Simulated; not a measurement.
# BN: varying the input

The task: vary one input for BN at random, run each variation, and where one fails, undo its changes one group at a time.

Computed with an electronic-structure code (DFT PBE, scalar-relativistic, plane waves, PAW for the reference; the trials change it, as their inputs show, unless a step's input says otherwise).

2 further runs of the same task are left out: 2 set aside as unsound or not needed.

### Step 1. The structure to begin with

It takes space group P1 (No. 1, triclinic). Conventional cell: a = 2.508 Å, b = 2.508 Å, c = 3.274 Å, α = 101.11°, β = 101.11°, γ = 119.81°. Around B (site symmetry 1) lie 3 N at 1.40 to 1.52 Å. N (site symmetry 1) has 3 B at 1.40 to 1.52 Å as nearest neighbours.

As a file:

```
CELL_PARAMETERS angstrom
2.50804 0.00000 0.00000
-1.24671 2.17623 0.00000
-0.63067 -1.08812 3.02254
ATOMIC_POSITIONS crystal
B 0.97964 0.98350 0.00181
N 0.66851 0.33238 0.98500
```

The structure comes from the Materials Project (structure only); it is used as listed.

### Step 2. The reference run

Contents of input.yaml:

```yaml
crystal:
  lattice:
    - [2.5080409239, 0.0, 0.0]
    - [-1.2467107647, 2.1762310413, 0.0]
    - [-0.6306650796, -1.0881155206, 3.02254]
  atoms:
    - { symbol: B, position: [0.979643, 0.983499, 0.001806] }
    - { symbol: "N", position: [0.668506, 0.332385, 0.984999] }
basis:
  ecutwfc: 420
kpoints:
  mp_grid: { grid: [8, 8, 8] }
hamiltonian:
  xc: pbe
scf:
  occupations: { method: gaussian, width: 0.1 }
output:
  forces: true
  stress: true
  eigenvalues: true
```

Command:

```bash
$ dft run input.yaml --threads 1 --pin off --max-ram 1331MiB --backend cpu --events-out ev --progress --plain --runs-dir out
```

The log of the run:

```text
Warning: RAYON_NUM_THREADS=1 ignored (pool sized by the plan → 1); use --threads N
Engine: dft, x86_64-unknown-linux-gnu
Pseudopotentials: kind: paw
Pseudopotential: B, paw, valence charge 3, recommended cutoff 420 eV (normal), B.paw
Pseudopotential: N, paw, valence charge 5, recommended cutoff 420 eV (normal), N.paw
Functional definition: PBE
  parameter kappa = 0.804
  parameter beta = 0.06672455060314922
  exchange = pbe_x(kappa = kappa, mu = beta*pi^2/3)
  correlation = pbe_c(beta = beta)
Crystal: 2 atoms, lattice volume = 16.497 Å³
Basis set: ecut = 420 eV, 321 PW (Γ), exchange–correlation on 36×36×48 points (8 copies of the dense FFT grid, shifted against one another)
Bands: 8, of which v1, the nominal top of the filled ones, is band 4 counted from 1 (3 counted from 0)
Symmetry: 1 space group operations
Space group: P1 (ITA 1), of the structure as read, at distance tolerance 2.5e-5 Å
k-points: 260 of 512 (time reversal used)
Non-local potential: B, projectors of the file, l = 0: 2, l = 1: 2, l = 2: 1
Non-local potential: N, projectors of the file, l = 0: 2, l = 1: 2, l = 2: 1
PAW form: soft (Blöchl's): semilocal exchange-correlation on the pseudo side does not see the compensation charge
PAW one-centre angular grid: B, 110 points (default); XC on 64 Gauss nodes
PAW one-centre angular grid: N, 110 points (default); XC on 64 Gauss nodes
Initial density: superposition of atomic densities (neutral atoms: chi_scale 0, normalization atom), corrected by the library's trained network
Initial wavefunctions: pseudopotential atomic-orbital guess
Functional: x = pbe(κ = 0.804, μ = 0.2195149727645171), c = pbe(β = 0.06672455060314922)
SCF iter   1: F=—  HF=-542.233076 eV  |F-HF|=—  |Δ(HF+E_count)|=         —  Δρ=1.94e-3  dr2=2.45e-4  ethr=1.77e-3  ⟨swp⟩=4.0  Hψ=13561  notcnv=0
preconditioner: auto → none  [insulator: Δε(μ)=2.793 eV  Ē_g=18.855 eV  σ=0.100 eV  W_gap=1.00  n_scr=2 (ndim 8)  ℏωp=25.9 eV  f_vac=0.000  D(μ)=0.00/eV (n_scr^D=0)  ε∞_Penn≈2.9]
SCF iter   2: F=—  HF=-542.233986 eV  |F-HF|=—  |Δ(HF+E_count)|=   9.10e-4  Δρ=1.03e-3  dr2=5.61e-5  ethr=3.06e-6  ⟨swp⟩=2.0  Hψ=5200  notcnv=0
SCF iter   3: F=—  HF=-542.234212 eV  |F-HF|=—  |Δ(HF+E_count)|=   2.27e-4  Δρ=3.03e-4  dr2=1.07e-5  ethr=7.01e-7  ⟨swp⟩=2.0  Hψ=3097  notcnv=0
SCF iter   4: F=—  HF=-542.234214 eV  |F-HF|=—  |Δ(HF+E_count)|=   1.21e-6  Δρ=7.22e-5  dr2=5.72e-7  ethr=1.33e-7  ⟨swp⟩=2.5  Hψ=3214  notcnv=0
iter 5 did not close the SCF: its close was put off for the readings that it lacked (scf_convergence_deferred on its scf_iter line)
SCF iter   5: F=-542.234214 eV  HF=-542.234214 eV  |F-HF|=1.61e-7  |Δ(HF+E_count)|=   4.42e-7  Δρ=2.53e-5  dr2=3.73e-8  ethr=7.15e-9  ⟨swp⟩=2.6  Hψ=3109  notcnv=0
SCF iter   6: F=-542.234214 eV  HF=-542.234214 eV  |F-HF|=1.02e-8  |Δ(HF+E_count)|=   1.68e-7  Δρ=5.81e-6  dr2=2.13e-9  ethr=4.66e-10  ⟨swp⟩=2.2  Hψ=7123  notcnv=0
SCF 1 converged in 6 iterations: F = -542.234214 eV  dr2 = 2.13e-9
SCF converged after 6 iterations
Free energy (F): -542.234214 eV
Harris-Foulkes:  -542.234214 eV  (|F-HF|=1.02e-8)
Internal energy: -542.234214 eV  (E = F + TS)
E sigma→0 (E₀):  -542.234214 eV
Fermi energy:    7.570466 eV
--- Per-component energies (eV) ---
  E_band       = -10.911177
  E_kinetic    = 183.508406
  E_local      = -301.777982  (includes V_loc(G=0)·N_el)
  E_nonlocal   = 57.896422
  E_hartree    = 93.404204
  E_xc         = -92.269220
  E_vxc        = -114.500624  (∫ρ·V_xc dr)
  E_paw        = -206.819395  (= ΣΔE_a)
  E_vpaw       = -22.845930  (= ΣTr[D̂ρ^β])
  E_aug_tail   = 0.000099  (compensation charges beyond the density's cutoff)
  E_ewald      = -276.176749
  E_smearing   = -0.000000  (= −TS)
  E_closure    = -0.000000  (closes the sum)
  Σ components = -542.234214   (vs F -542.234214, Δ=0.00e0)
--- Forces (eV/Å), atoms counted from 1 ---
  atom   1  B      1.65927177     2.08529681    -0.58924187
  atom   2  N     -1.65927441    -2.08530563     0.58925866
  max |Σ_I F_I| component: 1.68e-5 eV/Å
--- Stress (GPa, compression-positive) ---
       -2.592802      -4.984880       0.550755
       -4.984754       9.346452       1.179180
        0.550751       1.179187       8.279484
  P = ⅓ Tr σ = 5.0110 GPa (50.110 kbar)
--- Band table (eV; the first three rows and the last of 260) ---
  k-point 0: bands = ["-12.1604", "2.3232", "3.6443", "5.2661", "11.5986", "16.3225", "18.4251", "18.9982"]
  k-point 1: bands = ["-12.0838", "1.7101", "3.6415", "5.2605", "12.4807", "16.2870", "18.4269", "18.9528"]
  k-point 2: bands = ["-11.8889", "0.4905", "3.6344", "5.2448", "14.3695", "16.2083", "18.4256", "18.8346"]
  k-point 259: bands = ["-8.6610", "-2.8732", "1.6995", "3.9030", "8.9636", "15.2388", "21.5975", "25.7197"]
```

Wall time 7.2 s (1 thread of an x86-64 CPU, shared host); peak memory 0.34 GiB.

Read-out: -271.1171 eV/atom at zero smearing, pressure 5.01 GPa, largest force 2.729 eV/Å and a gap of 2.79 eV on the mesh.

These settings were drawn at random to show what each does; none of the numbers is a converged property of the crystal. Energies are extrapolated to zero smearing. Many trials also carry a cap on SCF cycles, which stays when other changes are undone.

### Step 3. Trial 1

input.yaml: that of step 2 with these lines changed.

```diff
@@ -11,3 +11,3 @@
 kpoints:
-  mp_grid: { grid: [8, 8, 8] }
+  mp_grid: { grid: [2, 2, 6], shift: [0.25, 0.25, 0.25] }
 hamiltonian:
@@ -15,3 +15,5 @@
 scf:
-  occupations: { method: gaussian, width: 0.1 }
+  occupations: { method: tetrahedron }
+  mixing: { beta: 0.39, ndim: 6 }
+  max_iter: 54
 output:
```

Command:

```bash
$ dft run input.yaml --threads 1 --pin off --max-ram 1331MiB --backend cpu --events-out ev --progress --plain --runs-dir out
```

The log of the run (excerpt; [...] marks lines left out):

```text
Warning: output.forces, output.stress, relax.cell or npt_langevin: where a Kohn–Sham band that disperses or a degenerate level is filled in part under the method tetrahedron, the forces or the stress that this run publishes need not agree with its energy (scf.occupations.method in the [...]
Warning: RAYON_NUM_THREADS=1 ignored (pool sized by the plan → 1); use --threads N
band count auto-derived: 10 (N_el = 8.0; filled up to band 4; 8 by the electrons, moments and atoms)
[...]
Pseudopotentials: kind: paw
Pseudopotential: B, paw, valence charge 3, recommended cutoff 420 eV (normal), B.paw
Pseudopotential: N, paw, valence charge 5, recommended cutoff 420 eV (normal), N.paw
Functional definition: PBE
[...]
Crystal: 2 atoms, lattice volume = 16.497 Å³
Basis set: ecut = 420 eV, 321 PW (Γ), exchange–correlation on 36×36×48 points (8 copies of the dense FFT grid, shifted against one another)
Bands: 10, of which v1, the nominal top of the filled ones, is band 4 counted from 1 (3 counted from 0)
Symmetry: 1 space group operations
[...]
SCF iter   1: F=—  HF=-542.652217 eV  |F-HF|=—  |Δ(HF+E_count)|=         —  Δρ=1.01e-2  dr2=8.57e-3  ethr=1.77e-3  ⟨swp⟩=5.0  Hψ=1458  notcnv=0
[...]
SCF iter   6: F=-542.651915 eV  HF=-542.651915 eV  |F-HF|=2.68e-9  |Δ(HF+E_count)|=   3.53e-8  Δρ=5.74e-6  dr2=1.80e-9  ethr=1.06e-9  ⟨swp⟩=2.2  Hψ=849  notcnv=0
[...]
SCF converged after 6 iterations
Stability not checked: this state was not tested for a lower state beside it, because cold or Methfessel-Paxton smearing, or corrected tetrahedra, fill the levels in a way that the test cannot read (fill_not_monotonic; see scf.lower_state_search)
Free energy (F): -542.651915 eV
[...]
E sigma→0 (E₀):  -542.651915 eV
Fermi energy:    6.115395 eV
[...]
--- Forces (eV/Å), atoms counted from 1 ---
  atom   1  B      1.58082324     1.76912617    -0.55291205
  atom   2  N     -1.58079378    -1.76913834     0.55291545
[...]
--- Stress (GPa, compression-positive) ---
        0.528639     -14.780063       0.438338
      -14.779918      -1.673231       1.056347
        0.438331       1.056353      10.684226
  P = ⅓ Tr σ = 3.1799 GPa (31.799 kbar)
--- Band table (eV; the first three rows and the last of 24) ---
  k-point 0: bands = ["-11.1939", "1.4233", "2.4271", "2.8788", "13.9336", "16.5410", "17.3010", "20.3673", "23.4588", "26.5759"]
[...]
```

Run time: 1.5 s. Hardware: 1 thread of an x86-64 CPU, shared host; peak memory 0.26 GiB.

The run converges in 6 SCF iterations on 24 irreducible k-points: energy 209 meV per atom below the reference, pressure 3.18 GPa, largest force 2.436 eV/Å, gap between the k-points 3.40 eV. It warns that forces and stress under tetrahedra may miss the energy's slope.

### Step 4. Trial 2

Contents of input.yaml:

```yaml
crystal:
  lattice:
    - [2.498076481, 0.0005876274, 0.0202983635]
    - [-1.2412476994, 2.1487558037, -0.0094382119]
    - [-0.6039520245, -1.0737664245, 3.0203994357]
  atoms:
    - { symbol: B, position: [0.979643, 0.983499, 0.001806] }
    - { symbol: "N", position: [0.668506, 0.332385, 0.984999] }
basis:
  ecutwfc: 420
  ecutrho_ratio: 0
kpoints:
  mp_grid: { grid: [4, 4, 4] }
hamiltonian:
  xc: pbe
scf:
  occupations: { method: fermi_dirac, width: 0.0058 }
  n_extra_bands: 5
  max_iter: 68
output:
  forces: true
  stress: true
  eigenvalues: true
```

Command:

```bash
$ dft run input.yaml --threads 1 --pin off --max-ram 1331MiB --backend cpu --events-out ev --progress --plain --runs-dir out
```

The log of the run:

```text
Error: invalid value for `basis.ecutrho_ratio`: must be in [1, 1024]; got 0
```

Run time: 0.12 s. Hardware: 1 thread, shared host; peak memory 0.07 GiB.

The program refuses the input.

### Step 5. Trial 2, with the density cutoff set back

input.yaml: that of step 4 with these lines changed.

```diff
@@ -10,3 +10,2 @@
   ecutwfc: 420
-  ecutrho_ratio: 0
 kpoints:
```

Command:

```bash
$ dft run input.yaml --threads 1 --pin off --max-ram 1331MiB --backend cpu --events-out ev --progress --plain --runs-dir out
```

The log of the run:

```text
[... 33 lines left out ...]
SCF 1 converged in 6 iterations: F = -542.195376 eV  dr2 = 6.69e-10
SCF converged after 6 iterations
Free energy (F): -542.195376 eV
Harris-Foulkes:  -542.195376 eV  (|F-HF|=3.47e-9)
Internal energy: -542.195376 eV  (E = F + TS)
E sigma→0 (E₀):  -542.195376 eV
Fermi energy:    7.594853 eV
--- Per-component energies (eV) ---
  E_band       = -10.193085
  E_kinetic    = 184.906205
  E_local      = -304.295447  (includes V_loc(G=0)·N_el)
  E_nonlocal   = 58.139471
  E_hartree    = 94.486441
  E_xc         = -92.566957
  E_vxc        = -114.885271  (∫ρ·V_xc dr)
  E_paw        = -206.987760  (= ΣΔE_a)
  E_vpaw       = -23.030934  (= ΣTr[D̂ρ^β])
  E_aug_tail   = 0.000100  (compensation charges beyond the density's cutoff)
  E_ewald      = -275.877430
  E_smearing   = -0.000000  (= −TS)
  E_closure    = -0.000000  (closes the sum)
  Σ components = -542.195376   (vs F -542.195376, Δ=0.00e0)
--- Forces (eV/Å), atoms counted from 1 ---
  atom   1  B      1.76103411     2.40156132    -0.58335896
  atom   2  N     -1.76103667    -2.40156463     0.58336479
  max |Σ_I F_I| component: 5.82e-6 eV/Å
--- Stress (GPa, compression-positive) ---
        2.714838      -6.306753       0.622487
       -6.306607      24.852534       1.070373
        0.622475       1.070383       8.473271
  P = ⅓ Tr σ = 12.0135 GPa (120.135 kbar)
--- Band table (eV; the first three rows and the last of 36) ---
  k-point 0: bands = ["-12.1550", "2.3198", "3.8342", "5.4331", "11.7533", "16.5952", "18.8130", "19.4749", "21.5684"]
  k-point 1: bands = ["-11.8867", "0.5066", "3.8261", "5.4121", "14.5726", "16.4848", "18.8397", "19.3788", "22.3018"]
  k-point 2: bands = ["-11.5857", "-0.8853", "3.8179", "5.3902", "16.2979", "17.1263", "18.7759", "19.2022", "24.3079"]
  k-point 35: bands = ["-8.6094", "-2.8374", "1.8590", "4.0122", "9.1450", "15.7336", "21.9108", "26.1568", "27.7929"]
```

Wall time 1.8 s (1 thread of an x86-64 CPU, shared host); peak memory 0.27 GiB.

The run converges in 6 SCF iterations on 36 irreducible k-points: energy 19.4 meV per atom above the reference, pressure 12.01 GPa, largest force 3.035 eV/Å, gap between the k-points 3.10 eV.

### Step 6. Trial 3

input.yaml: that of step 2 with these lines changed.

```diff
@@ -9,9 +9,12 @@
 basis:
-  ecutwfc: 420
+  ecutwfc: 380
 kpoints:
-  mp_grid: { grid: [8, 8, 8] }
+  mp_grid: { grid: [3, 2, 1] }
 hamiltonian:
   xc: pbe
+  hubbard: { sites: [{ site: 4, l: d, u_eff: 3.0 }] }
 scf:
   occupations: { method: gaussian, width: 0.1 }
+  self_checks: high
+  max_iter: 98
 output:
```

Command:

```bash
$ dft run input.yaml --threads 1 --pin off --max-ram 1331MiB --backend cpu --events-out ev --progress --plain --runs-dir out
```

The log of the run:

```text
Error: invalid value for `hamiltonian.hubbard.sites[].site`: index 4 out of range (n_sites = 2)
```

Run time: 0.17 s. Hardware: 1 thread, shared host; peak memory 0.08 GiB.

The program refuses the input.

### Step 7. Trial 3, with the Hubbard term set back

input.yaml: that of step 6 with these lines changed.

```diff
@@ -14,3 +14,2 @@
   xc: pbe
-  hubbard: { sites: [{ site: 4, l: d, u_eff: 3.0 }] }
 scf:
```

Command:

```bash
$ dft run input.yaml --threads 1 --pin off --max-ram 1331MiB --backend cpu --events-out ev --progress --plain --runs-dir out
```

The log of the run (excerpt; [...] marks lines left out):

```text
Warning: basis.ecutwfc = 380 eV is below the records' recommended 420 eV, and the density's cutoff is lower with it unless basis.ecutrho_ratio is high enough to keep the records' density cutoff: compare with a run at a higher cutoff
Warning: RAYON_NUM_THREADS=1 ignored (pool sized by the plan → 1); use --threads N
[...]
Pseudopotentials: kind: paw
Pseudopotential: B, paw, valence charge 3, recommended cutoff 420 eV (normal), B.paw
Pseudopotential: N, paw, valence charge 5, recommended cutoff 420 eV (normal), N.paw
Functional definition: PBE
[...]
Crystal: 2 atoms, lattice volume = 16.497 Å³
Basis set: ecut = 380 eV, 261 PW (Γ), exchange–correlation on 32×32×48 points (8 copies of the dense FFT grid, shifted against one another)
Bands: 8, of which v1, the nominal top of the filled ones, is band 4 counted from 1 (3 counted from 0)
Symmetry: 1 space group operations
Space group: P1 (ITA 1), of the structure as read, at distance tolerance 2.5e-5 Å
k-points: 4 of 6 (time reversal used)
[...]
SCF iter   1: F=—  HF=-540.427534 eV  |F-HF|=—  |Δ(HF+E_count)|=         —  Δρ=3.68e-2  dr2=1.81e-1  ethr=1.77e-3  ⟨swp⟩=4.0  Hψ=210  notcnv=0
[...]
SCF iter   7: F=-540.394605 eV  HF=-540.394605 eV  |F-HF|=2.22e-10  |Δ(HF+E_count)|=   3.53e-9  Δρ=3.52e-6  dr2=1.68e-9  ethr=6.37e-10  ⟨swp⟩=2.0  Hψ=113  notcnv=0
[...]
SCF converged after 7 iterations
Free energy (F): -540.394605 eV
[...]
E sigma→0 (E₀):  -540.394605 eV
Fermi energy:    8.148230 eV
[...]
--- Forces (eV/Å), atoms counted from 1 ---
  atom   1  B      1.51048050     2.34863882    -0.88930493
  atom   2  N     -1.51047141    -2.34863681     0.88927943
[...]
--- Stress (GPa, compression-positive) ---
      -10.150320     -15.959418      -4.373223
      -15.959144      16.557765     -20.046434
       -4.373227     -20.046420      61.334760
  P = ⅓ Tr σ = 22.5807 GPa (225.807 kbar)
--- Band table (eV) ---
  k-point 0: bands = ["-11.7212", "2.6873", "4.1899", "5.8511", "11.9369", "16.6498", "18.7784", "19.3927"]
[...]
```

Wall time 0.92 s (1 thread of an x86-64 CPU, shared host); peak memory 0.26 GiB.

The run converges in 7 SCF iterations on 4 irreducible k-points: energy 920 meV per atom above the reference, pressure 22.58 GPa, largest force 2.931 eV/Å, gap between the k-points 3.94 eV. It warns that the cutoff lies under the recommended one.

### Step 8. Trial 4

Contents of input.yaml:

```yaml
crystal:
  lattice:
    - [2.5080409239, 0.0, 0.0]
    - [-1.2467107647, 2.1762310413, 0.0]
    - [-0.6306650796, -1.0881155206, 3.02254]
  atoms:
    - { symbol: B, position: [1.970643, 1.160499, 0.076806] }
    - { symbol: "N", position: [1.659506, 0.509385, 1.059999] }
basis: {}
kpoints:
  mp_grid: { grid: [4, 4, 4] }
hamiltonian:
  xc: rpbe
  dispersion: d3bjatm
scf:
  occupations: { method: gaussian, width: 0.1 }
  n_extra_bands: 2
  max_iter: 30
  convergence: { dr2_threshold: "1e-6 eV" }
output:
  forces: true
  stress: true
  eigenvalues: true
```

Command:

```bash
$ dft run input.yaml --threads 1 --pin off --max-ram 1331MiB --backend cpu --events-out ev --progress --plain --runs-dir out
```

The log of the run (excerpt; [...] marks lines left out):

```text
Warning: scf.convergence.dr2_threshold = 1e-6 eV is looser than this run's default, which is 1e-7 eV or tighter. The error in the forces grows as the threshold's square root, so leave the key out unless less accurate forces are enough
Warning: output.stress: scf.convergence.dr2_threshold = 1e-6 eV is looser than the 2e-10 eV advised for a printed stress (1e-10 eV for each atom of the cell: 2). What an SCF threshold leaves in a stress goes as its square root, and in the free energy as the threshold itself, and one [...]
Warning: RAYON_NUM_THREADS=1 ignored (pool sized by the plan → 1); use --threads N
scf.n_extra_bands = 2 over 4 filled bands (N_el = 8.0): the run solves 6 bands
[...]
Pseudopotentials: kind: paw
Pseudopotential: B, paw, valence charge 3, recommended cutoff 420 eV (normal), B.paw
Pseudopotential: N, paw, valence charge 5, recommended cutoff 420 eV (normal), N.paw
Functional definition: RPBE
[...]
Crystal: 2 atoms, lattice volume = 16.497 Å³
Basis set: ecut = 420 eV, 321 PW (Γ), exchange–correlation on 36×36×48 points (8 copies of the dense FFT grid, shifted against one another)
Bands: 6, of which v1, the nominal top of the filled ones, is band 4 counted from 1 (3 counted from 0)
Symmetry: 1 space group operations
Space group: P1 (ITA 1), of the structure as read, at distance tolerance 2.5e-5 Å
k-points: 36 of 64 (time reversal used)
[...]
SCF iter   1: F=—  HF=-545.681348 eV  |F-HF|=—  |Δ(HF+E_count)|=         —  Δρ=3.77e-3  dr2=1.48e-3  ethr=1.77e-3  ⟨swp⟩=3.6  Hψ=1629  notcnv=0
[...]
SCF iter   6: F=-545.682692 eV  HF=-545.682692 eV  |F-HF|=1.31e-9  |Δ(HF+E_count)|=   1.33e-7  Δρ=2.35e-6  dr2=4.54e-10  ethr=3.99e-10  ⟨swp⟩=1.2  Hψ=691  notcnv=0
[...]
SCF converged after 6 iterations
Free energy (F): -545.682692 eV
[...]
E sigma→0 (E₀):  -545.682692 eV
Fermi energy:    7.635685 eV
[...]
--- Forces (eV/Å), atoms counted from 1 ---
  atom   1  B      1.71012796     2.13015166    -0.58194038
  atom   2  N     -1.71012373    -2.13014761     0.58195717
[...]
--- Stress (GPa, compression-positive) ---
       -7.781329      -5.525607       0.614275
       -5.525457       4.913832       1.183675
        0.614267       1.183681       1.460720
  P = ⅓ Tr σ = -0.4689 GPa (-4.689 kbar)
--- Band table (eV; the first three rows and the last of 36) ---
  k-point 0: bands = ["-12.1003", "2.4474", "3.7875", "5.4086", "11.8997", "16.5047"]
[...]
```

Wall time 2.4 s (1 thread of an x86-64 CPU, shared host); peak memory 0.27 GiB.

The run converges in 6 SCF iterations on 36 irreducible k-points: pressure -0.47 GPa, largest force 2.793 eV/Å, gap between the k-points 3.12 eV. It warns that the SCF threshold is loose for the forces; that the typed SCF threshold is loose for the stress. Forces of this functional on these PAW sets can be off by 10 %.

(Part 1 of 2 ends here.)
